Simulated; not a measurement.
**TeRh: a two-dimensional strain map**

Aim: for TeRh, map the energy over biaxial and axial strain.

Computed with an electronic-structure code (DFT LDA, scalar-relativistic, plane waves, PAW, unless a step's input says otherwise).

### 1 The starting structure

Symmetry: P6_3/mmc, No. 194, hexagonal system. Conventional cell: a = 3.990 Å, b = 3.990 Å, c = 5.660 Å, α = 90.00°, β = 90.00°, γ = 120.00°. Te (site symmetry -6m2) has 6 Rh at 2.70 Å as nearest neighbours. Rh (site symmetry -3m) has 6 Te at 2.70 Å and 2 Rh at 2.83 Å as nearest neighbours.

As a file:

```
CELL_PARAMETERS angstrom
3.99000 0.00000 0.00000
-1.99500 3.45544 0.00000
0.00000 0.00000 5.66000
ATOMIC_POSITIONS crystal
Te 0.33333 0.66667 0.25000
Te 0.66667 0.33333 0.75000
Rh 0.00000 0.00000 0.00000
Rh 0.00000 0.00000 0.50000
```

The cell is taken as given, not relaxed at this level.

### 2 Zero of energy

Reference values: F = -26212.9707 eV; pressure -3.15 GPa; largest force 0.000 eV/Å; gap on the mesh none (metal). It was computed beforehand with the settings of the runs below.

### 3 Next: a two-dimensional strain map

The cell is strained by p along both x and y and by q along z, with fractional coordinates fixed.

### 4 At p = -0.050, q = -0.050

Input file input.yaml:

```yaml
crystal:
  lattice:
    - [3.7904994401, 0.0, 0.0]
    - [-1.89524972, 3.2826688081, 0.0]
    - [0.0, 0.0, 5.377]
  atoms:
    - { symbol: Te, position: [0.3333333333, 0.6666666667, 0.25] }
    - { symbol: Te, position: [0.6666666667, 0.3333333333, 0.75] }
    - { symbol: Rh, position: [0.0, 0.0, 0.0] }
    - { symbol: Rh, position: [0.0, 0.0, 0.5] }
basis:
  ecutwfc: 420
kpoints:
  mp_grid: { grid: [15, 15, 8] }
hamiltonian:
  xc: lda
scf:
  occupations: { method: gaussian, width: 0.15 }
output:
  forces: true
  stress: true
  eigenvalues: true
```

Output, shortened:

```text
Warning: RAYON_NUM_THREADS=1 ignored (pool sized by the plan → 1); use --threads N
[...]
Pseudopotentials: kind: paw
Pseudopotential: Te, paw, valence charge 16, recommended cutoff 420 eV (normal), Te.paw
Pseudopotential: Rh, paw, valence charge 17, recommended cutoff 420 eV (normal), Rh.paw
Functional definition: SPW92
[...]
Crystal: 4 atoms, lattice volume = 66.906 Å³
Basis set: ecut = 420 eV, 1277 PW (Γ)
Bands: 40, of which v1, the nominal top of the filled ones, is band 33 counted from 1 (32 counted from 0)
Symmetry: 24 space group operations
Space group: P63/mmc (ITA 194), of the structure as read, at distance tolerance 4.1e-5 Å
k-points: 135 of 1800
[...]
SCF iter   1: F=—  HF=-26212.264666 eV  |F-HF|=—  |Δ(HF+E_count)|=         —  Δρ=1.05e-2  dr2=5.76e-2  ethr=1.77e-3  ⟨swp⟩=6.4  Hψ=21149  notcnv=0
[...]
SCF iter   7: F=-26212.249170 eV  HF=-26212.249170 eV  |F-HF|=8.63e-9  |Δ(HF+E_count)|=   1.35e-8  Δρ=5.64e-6  dr2=2.59e-8  ethr=1.52e-10  ⟨swp⟩=8.0  Hψ=20122  notcnv=0
[...]
SCF converged after 7 iterations
Free energy (F): -26212.249170 eV
[...]
E sigma→0 (E₀):  -26212.237786 eV
Entropy (-TS):   -0.022767 eV (-5.692 meV/atom)
Fermi energy:    20.248347 eV
[...]
--- Forces (eV/Å), atoms counted from 1 ---
  atom   1  Te     0.00000000    -0.00000000     0.00000000
  atom   2  Te     0.00000000     0.00000000     0.00000000
  atom   3  Rh     0.00000000    -0.00000000     0.00000000
  atom   4  Rh     0.00000000    -0.00000000     0.00000000
[...]
--- Stress (GPa, compression-positive) ---
       28.824597      -0.000000      -0.000000
        0.000000      28.824597       0.000000
       -0.000000       0.000000      27.838482
  P = ⅓ Tr σ = 28.4959 GPa (284.959 kbar)
--- Band table (eV; the first three rows and the last of 135) ---
[...]
```

Run time: 6.2 s. Hardware: 1 thread of an x86-64 CPU, shared host; peak memory 0.56 GiB.

### 5 At p = -0.050, q = 0.000

Edit input.yaml of step 4 so:

```diff
@@ -4,3 +4,3 @@
     - [-1.89524972, 3.2826688081, 0.0]
-    - [0.0, 0.0, 5.377]
+    - [0.0, 0.0, 5.66]
   atoms:
```

Output, shortened:

```text
Warning: RAYON_NUM_THREADS=1 ignored (pool sized by the plan → 1); use --threads N
[...]
Pseudopotentials: kind: paw
Pseudopotential: Te, paw, valence charge 16, recommended cutoff 420 eV (normal), Te.paw
Pseudopotential: Rh, paw, valence charge 17, recommended cutoff 420 eV (normal), Rh.paw
Functional definition: SPW92
[...]
Crystal: 4 atoms, lattice volume = 70.427 Å³
Basis set: ecut = 420 eV, 1387 PW (Γ)
Bands: 40, of which v1, the nominal top of the filled ones, is band 33 counted from 1 (32 counted from 0)
Symmetry: 24 space group operations
Space group: P63/mmc (ITA 194), of the structure as read, at distance tolerance 4.1e-5 Å
k-points: 135 of 1800
[...]
SCF iter   1: F=—  HF=-26212.670472 eV  |F-HF|=—  |Δ(HF+E_count)|=         —  Δρ=1.07e-2  dr2=6.70e-2  ethr=1.77e-3  ⟨swp⟩=6.2  Hψ=20927  notcnv=0
[...]
SCF iter   7: F=-26212.654312 eV  HF=-26212.654312 eV  |F-HF|=1.67e-8  |Δ(HF+E_count)|=   1.78e-8  Δρ=6.81e-6  dr2=4.08e-8  ethr=1.52e-10  ⟨swp⟩=8.0  Hψ=20207  notcnv=0
[...]
SCF converged after 7 iterations
Free energy (F): -26212.654312 eV
[...]
E sigma→0 (E₀):  -26212.642629 eV
Entropy (-TS):   -0.023366 eV (-5.841 meV/atom)
Fermi energy:    18.919768 eV
[...]
--- Forces (eV/Å), atoms counted from 1 ---
  atom   1  Te     0.00000000     0.00000000     0.00000000
  atom   2  Te     0.00000000    -0.00000000     0.00000000
  atom   3  Rh    -0.00000000    -0.00000000    -0.00000000
  atom   4  Rh     0.00000000    -0.00000000     0.00000000
[...]
--- Stress (GPa, compression-positive) ---
       17.697880      -0.000000       0.000000
        0.000000      17.697880       0.000000
        0.000000       0.000000      10.333104
  P = ⅓ Tr σ = 15.2430 GPa (152.430 kbar)
--- Band table (eV; the first three rows and the last of 135) ---
[...]
```

Wall time 6.2 s (1 thread of an x86-64 CPU, shared host); peak memory 0.57 GiB.

### 6 p = -0.050, q = 0.050

Edit input.yaml of step 5 so:

```diff
@@ -4,3 +4,3 @@
     - [-1.89524972, 3.2826688081, 0.0]
-    - [0.0, 0.0, 5.66]
+    - [0.0, 0.0, 5.943]
   atoms:
```

Output, shortened:

```text
Warning: RAYON_NUM_THREADS=1 ignored (pool sized by the plan → 1); use --threads N
[...]
Pseudopotentials: kind: paw
Pseudopotential: Te, paw, valence charge 16, recommended cutoff 420 eV (normal), Te.paw
Pseudopotential: Rh, paw, valence charge 17, recommended cutoff 420 eV (normal), Rh.paw
Functional definition: SPW92
[...]
Crystal: 4 atoms, lattice volume = 73.948 Å³
Basis set: ecut = 420 eV, 1459 PW (Γ)
Bands: 40, of which v1, the nominal top of the filled ones, is band 33 counted from 1 (32 counted from 0)
Symmetry: 24 space group operations
Space group: P63/mmc (ITA 194), of the structure as read, at distance tolerance 4.2e-5 Å
k-points: 135 of 1800
[...]
SCF iter   1: F=—  HF=-26212.765550 eV  |F-HF|=—  |Δ(HF+E_count)|=         —  Δρ=9.90e-3  dr2=6.41e-2  ethr=1.77e-3  ⟨swp⟩=6.1  Hψ=20824  notcnv=0
[...]
SCF iter   7: F=-26212.750969 eV  HF=-26212.750969 eV  |F-HF|=1.27e-8  |Δ(HF+E_count)|=   2.23e-8  Δρ=6.90e-6  dr2=3.70e-8  ethr=1.52e-10  ⟨swp⟩=8.2  Hψ=20373  notcnv=0
[...]
SCF converged after 7 iterations
Free energy (F): -26212.750969 eV
[...]
E sigma→0 (E₀):  -26212.740456 eV
Entropy (-TS):   -0.021027 eV (-5.257 meV/atom)
Fermi energy:    17.666320 eV
[...]
--- Forces (eV/Å), atoms counted from 1 ---
  atom   1  Te    -0.00000000     0.00000000    -0.00000000
  atom   2  Te     0.00000000    -0.00000000     0.00000000
  atom   3  Rh     0.00000000    -0.00000000    -0.00000000
  atom   4  Rh     0.00000000    -0.00000000     0.00000000
[...]
--- Stress (GPa, compression-positive) ---
        8.364618       0.000000       0.000000
        0.000000       8.364618       0.000000
        0.000000       0.000000      -0.793814
  P = ⅓ Tr σ = 5.3118 GPa (53.118 kbar)
--- Band table (eV; the first three rows and the last of 135) ---
[...]
```

It took 6.5 s on 1 thread of an x86-64 CPU, shared host; peak memory 0.57 GiB.

### 7 p = 0.000, q = -0.050

Edit input.yaml of step 6 so:

```diff
@@ -2,5 +2,5 @@
   lattice:
-    - [3.7904994401, 0.0, 0.0]
-    - [-1.89524972, 3.2826688081, 0.0]
-    - [0.0, 0.0, 5.943]
+    - [3.9899994106, 0.0, 0.0]
+    - [-1.9949997053, 3.4554408507, 0.0]
+    - [0.0, 0.0, 5.377]
   atoms:
```

Output, shortened:

```text
[...]
SCF converged after 7 iterations
Free energy (F): -26212.921818 eV
[...]
E sigma→0 (E₀):  -26212.907722 eV
Entropy (-TS):   -0.028192 eV (-7.048 meV/atom)
Fermi energy:    17.589459 eV
[...]
--- Forces (eV/Å), atoms counted from 1 ---
  atom   1  Te    -0.00000000    -0.00000000     0.00000000
  atom   2  Te     0.00000000     0.00000000     0.00000000
  atom   3  Rh    -0.00000000    -0.00000000     0.00000000
  atom   4  Rh    -0.00000000    -0.00000000     0.00000000
[...]
--- Stress (GPa, compression-positive) ---
        3.384306      -0.000000       0.000000
       -0.000000       3.384306       0.000000
        0.000000       0.000000       9.393194
  P = ⅓ Tr σ = 5.3873 GPa (53.873 kbar)
--- Band table (eV; the first three rows and the last of 135) ---
[...]
```

Run time: 7 s. Hardware: 1 thread of an x86-64 CPU, shared host; peak memory 0.58 GiB.

### 8 p = 0.000, q = 0.050

Edit input.yaml of step 7 so:

```diff
@@ -4,3 +4,3 @@
     - [-1.9949997053, 3.4554408507, 0.0]
-    - [0.0, 0.0, 5.377]
+    - [0.0, 0.0, 5.943]
   atoms:
```

Output, shortened:

```text
Warning: RAYON_NUM_THREADS=1 ignored (pool sized by the plan → 1); use --threads N
[...]
Pseudopotentials: kind: paw
Pseudopotential: Te, paw, valence charge 16, recommended cutoff 420 eV (normal), Te.paw
Pseudopotential: Rh, paw, valence charge 17, recommended cutoff 420 eV (normal), Rh.paw
Functional definition: SPW92
[...]
Crystal: 4 atoms, lattice volume = 81.937 Å³
Basis set: ecut = 420 eV, 1591 PW (Γ)
Bands: 40, of which v1, the nominal top of the filled ones, is band 33 counted from 1 (32 counted from 0)
Symmetry: 24 space group operations
Space group: P63/mmc (ITA 194), of the structure as read, at distance tolerance 4.3e-5 Å
k-points: 135 of 1800
[...]
SCF iter   1: F=—  HF=-26212.764605 eV  |F-HF|=—  |Δ(HF+E_count)|=         —  Δρ=1.00e-2  dr2=7.73e-2  ethr=1.77e-3  ⟨swp⟩=6.3  Hψ=21041  notcnv=0
[...]
SCF iter   6: F=-26212.749128 eV  HF=-26212.749128 eV  |F-HF|=8.19e-10  |Δ(HF+E_count)|=   7.74e-8  Δρ=2.50e-6  dr2=2.65e-9  ethr=1.52e-10  ⟨swp⟩=9.2  Hψ=22503  notcnv=0
[...]
SCF converged after 6 iterations
Free energy (F): -26212.749128 eV
[...]
E sigma→0 (E₀):  -26212.734744 eV
Entropy (-TS):   -0.028768 eV (-7.192 meV/atom)
Fermi energy:    15.304138 eV
[...]
--- Forces (eV/Å), atoms counted from 1 ---
  atom   1  Te    -0.00000000    -0.00000000     0.00000000
  atom   2  Te    -0.00000000     0.00000000     0.00000000
  atom   3  Rh     0.00000000     0.00000000     0.00000000
  atom   4  Rh    -0.00000000     0.00000000    -0.00000000
[...]
--- Stress (GPa, compression-positive) ---
       -7.077736       0.000000       0.000000
        0.000000      -7.077736       0.000000
        0.000000       0.000000     -13.143259
  P = ⅓ Tr σ = -9.0996 GPa (-90.996 kbar)
--- Band table (eV; the first three rows and the last of 135) ---
[...]
```

It took 7.4 s on 1 thread of an x86-64 CPU, shared host; peak memory 0.6 GiB.

### 9 Point p = 0.050, q = -0.050

Edit input.yaml of step 8 so:

```diff
@@ -2,5 +2,5 @@
   lattice:
-    - [3.9899994106, 0.0, 0.0]
-    - [-1.9949997053, 3.4554408507, 0.0]
-    - [0.0, 0.0, 5.943]
+    - [4.1894993812, 0.0, 0.0]
+    - [-2.0947496906, 3.6282128932, 0.0]
+    - [0.0, 0.0, 5.377]
   atoms:
```

Output, shortened:

```text
[...]
SCF converged after 6 iterations
Free energy (F): -26212.695435 eV
[...]
E sigma→0 (E₀):  -26212.679115 eV
Entropy (-TS):   -0.032640 eV (-8.160 meV/atom)
Fermi energy:    15.309097 eV
[...]
--- Forces (eV/Å), atoms counted from 1 ---
  atom   1  Te    -0.00000000    -0.00000000     0.00000000
  atom   2  Te    -0.00000000     0.00000000     0.00000000
  atom   3  Rh     0.00000000     0.00000000     0.00000000
  atom   4  Rh     0.00000000    -0.00000000     0.00000000
[...]
--- Stress (GPa, compression-positive) ---
      -11.377429       0.000000       0.000000
        0.000000     -11.377429       0.000000
        0.000000       0.000000      -0.747812
  P = ⅓ Tr σ = -7.8342 GPa (-78.342 kbar)
--- Band table (eV; the first three rows and the last of 135) ---
[...]
```

It took 7.9 s on 1 thread of an x86-64 CPU, shared host; peak memory 0.6 GiB.

### 10 At p = 0.050, q = 0.000

Edit input.yaml of step 9 so:

```diff
@@ -4,3 +4,3 @@
     - [-2.0947496906, 3.6282128932, 0.0]
-    - [0.0, 0.0, 5.377]
+    - [0.0, 0.0, 5.66]
   atoms:
```

Output, shortened:

```text
[...]
SCF converged after 6 iterations
Free energy (F): -26212.518881 eV
[...]
E sigma→0 (E₀):  -26212.501490 eV
Entropy (-TS):   -0.034781 eV (-8.695 meV/atom)
Fermi energy:    14.234561 eV
[...]
--- Forces (eV/Å), atoms counted from 1 ---
  atom   1  Te     0.00000000     0.00000000     0.00000000
  atom   2  Te     0.00000000    -0.00000000     0.00000000
  atom   3  Rh     0.00000000    -0.00000000     0.00000000
  atom   4  Rh     0.00000000    -0.00000000     0.00000000
[...]
--- Stress (GPa, compression-positive) ---
      -14.316565      -0.000000       0.000000
        0.000000     -14.316565       0.000000
        0.000000       0.000000     -11.566142
  P = ⅓ Tr σ = -13.3998 GPa (-133.998 kbar)
--- Band table (eV; the first three rows and the last of 135) ---
[...]
```

Wall time 7.9 s (1 thread of an x86-64 CPU, shared host); peak memory 0.61 GiB.

### 11 p = 0.050, q = 0.050

Edit input.yaml of step 10 so:

```diff
@@ -4,3 +4,3 @@
     - [-2.0947496906, 3.6282128932, 0.0]
-    - [0.0, 0.0, 5.66]
+    - [0.0, 0.0, 5.943]
   atoms:
```

Output, shortened:

```text
[...]
SCF converged after 6 iterations
Free energy (F): -26212.110973 eV
[...]
E sigma→0 (E₀):  -26212.093092 eV
Entropy (-TS):   -0.035761 eV (-8.940 meV/atom)
Fermi energy:    13.249480 eV
[...]
--- Forces (eV/Å), atoms counted from 1 ---
  atom   1  Te     0.00000000     0.00000000    -0.00000000
  atom   2  Te     0.00000000    -0.00000000     0.00000000
  atom   3  Rh     0.00000000    -0.00000000    -0.00000000
  atom   4  Rh     0.00000000    -0.00000000     0.00000000
[...]
--- Stress (GPa, compression-positive) ---
      -16.294262       0.000000       0.000000
       -0.000000     -16.294262       0.000000
        0.000000      -0.000000     -18.271711
  P = ⅓ Tr σ = -16.9534 GPa (-169.534 kbar)
--- Band table (eV; the first three rows and the last of 135) ---
[...]
```

Run time: 7.9 s. Hardware: 1 thread of an x86-64 CPU, shared host; peak memory 0.62 GiB.

### 12 At p = -0.050, q = -0.025

Edit input.yaml of step 11 so:

```diff
@@ -2,5 +2,5 @@
   lattice:
-    - [4.1894993812, 0.0, 0.0]
-    - [-2.0947496906, 3.6282128932, 0.0]
-    - [0.0, 0.0, 5.943]
+    - [3.7904994401, 0.0, 0.0]
+    - [-1.89524972, 3.2826688081, 0.0]
+    - [0.0, 0.0, 5.5185]
   atoms:
```

Output, shortened:

```text
Warning: RAYON_NUM_THREADS=1 ignored (pool sized by the plan → 1); use --threads N
[...]
Pseudopotentials: kind: paw
Pseudopotential: Te, paw, valence charge 16, recommended cutoff 420 eV (normal), Te.paw
Pseudopotential: Rh, paw, valence charge 17, recommended cutoff 420 eV (normal), Rh.paw
Functional definition: SPW92
[...]
Crystal: 4 atoms, lattice volume = 68.666 Å³
Basis set: ecut = 420 eV, 1351 PW (Γ)
Bands: 40, of which v1, the nominal top of the filled ones, is band 33 counted from 1 (32 counted from 0)
Symmetry: 24 space group operations
Space group: P63/mmc (ITA 194), of the structure as read, at distance tolerance 4.1e-5 Å
k-points: 135 of 1800
[...]
SCF iter   1: F=—  HF=-26212.515662 eV  |F-HF|=—  |Δ(HF+E_count)|=         —  Δρ=1.06e-2  dr2=6.23e-2  ethr=1.77e-3  ⟨swp⟩=6.2  Hψ=20956  notcnv=0
[...]
SCF iter   7: F=-26212.499733 eV  HF=-26212.499733 eV  |F-HF|=1.09e-8  |Δ(HF+E_count)|=   1.46e-8  Δρ=6.02e-6  dr2=3.08e-8  ethr=1.52e-10  ⟨swp⟩=8.0  Hψ=20365  notcnv=0
[...]
SCF converged after 7 iterations
Free energy (F): -26212.499733 eV
[...]
E sigma→0 (E₀):  -26212.488376 eV
Entropy (-TS):   -0.022714 eV (-5.679 meV/atom)
Fermi energy:    19.572352 eV
[...]
--- Forces (eV/Å), atoms counted from 1 ---
  atom   1  Te    -0.00000000    -0.00000000     0.00000000
  atom   2  Te     0.00000000     0.00000000     0.00000000
  atom   3  Rh    -0.00000000     0.00000000    -0.00000000
  atom   4  Rh     0.00000000    -0.00000000     0.00000000
[...]
--- Stress (GPa, compression-positive) ---
       23.000316      -0.000000       0.000000
       -0.000000      23.000316       0.000000
        0.000000       0.000000      18.108510
  P = ⅓ Tr σ = 21.3697 GPa (213.697 kbar)
--- Band table (eV; the first three rows and the last of 135) ---
[...]
```

Run time: 6.3 s. Hardware: 1 thread of an x86-64 CPU, shared host; peak memory 0.57 GiB.

### 13 Point p = -0.050, q = 0.025

Edit input.yaml of step 12 so:

```diff
@@ -4,3 +4,3 @@
     - [-1.89524972, 3.2826688081, 0.0]
-    - [0.0, 0.0, 5.5185]
+    - [0.0, 0.0, 5.8015]
   atoms:
```

Output, shortened:

```text
Warning: RAYON_NUM_THREADS=1 ignored (pool sized by the plan → 1); use --threads N
[...]
Pseudopotentials: kind: paw
Pseudopotential: Te, paw, valence charge 16, recommended cutoff 420 eV (normal), Te.paw
Pseudopotential: Rh, paw, valence charge 17, recommended cutoff 420 eV (normal), Rh.paw
Functional definition: SPW92
[...]
Crystal: 4 atoms, lattice volume = 72.188 Å³
Basis set: ecut = 420 eV, 1423 PW (Γ)
Bands: 40, of which v1, the nominal top of the filled ones, is band 33 counted from 1 (32 counted from 0)
Symmetry: 24 space group operations
Space group: P63/mmc (ITA 194), of the structure as read, at distance tolerance 4.2e-5 Å
k-points: 135 of 1800
[...]
SCF iter   1: F=—  HF=-26212.748513 eV  |F-HF|=—  |Δ(HF+E_count)|=         —  Δρ=1.04e-2  dr2=6.67e-2  ethr=1.77e-3  ⟨swp⟩=6.1  Hψ=20852  notcnv=0
[...]
SCF iter   7: F=-26212.732966 eV  HF=-26212.732966 eV  |F-HF|=1.74e-8  |Δ(HF+E_count)|=   2.10e-8  Δρ=7.23e-6  dr2=4.27e-8  ethr=1.52e-10  ⟨swp⟩=8.0  Hψ=20271  notcnv=0
[...]
SCF converged after 7 iterations
Free energy (F): -26212.732966 eV
[...]
E sigma→0 (E₀):  -26212.721429 eV
Entropy (-TS):   -0.023075 eV (-5.769 meV/atom)
Fermi energy:    18.283598 eV
[...]
--- Forces (eV/Å), atoms counted from 1 ---
  atom   1  Te     0.00000000     0.00000000     0.00000000
  atom   2  Te    -0.00000000    -0.00000000     0.00000000
  atom   3  Rh     0.00000000    -0.00000000     0.00000000
  atom   4  Rh     0.00000000    -0.00000000     0.00000000
[...]
--- Stress (GPa, compression-positive) ---
       12.793487      -0.000000       0.000000
       -0.000000      12.793487       0.000000
        0.000000       0.000000       4.215846
  P = ⅓ Tr σ = 9.9343 GPa (99.343 kbar)
--- Band table (eV; the first three rows and the last of 135) ---
[...]
```

Run time: 6.5 s. Hardware: 1 thread of an x86-64 CPU, shared host; peak memory 0.58 GiB.

### 14 Results of the scan

Energy above the undisturbed cell in meV/atom; points alike by symmetry are filled in, and a dash was not computed:

```
 p \ q  -0.050  -0.025  0.000  0.025  0.050
-0.050   180.4   117.7   79.1   59.4   54.9
-0.025       –       –      –      –      –
 0.000    12.2       –    0.0      –   55.4
 0.025       –       –      –      –      –
 0.050    68.8       –  113.0      –  214.9
```

Pressure in GPa:

```
 p \ q  -0.050  -0.025  0.000  0.025  0.050
-0.050    28.5    21.4   15.2    9.9    5.3
-0.025       –       –      –      –      –
 0.000     5.4       –   -3.1      –   -9.1
 0.025       –       –      –      –      –
 0.050    -7.8       –  -13.4      –  -17.0
```

### 15 What came out

| quantity | value |
| --- | --- |
| highest point | 214.9 meV/atom at (p, q) = (0.050, 0.050) |
| lowest point away from the origin | 12.2 meV/atom at (0.000, -0.050) |

In words: No computed point lies below the origin. At |p| = |q| = 0.050, points where p and q have the same sign cost 197.7 meV/atom on average, those of opposite sign 61.9: stretching in the plane is cheaper with a contraction along z. The runs treat Te without spin-orbit coupling.
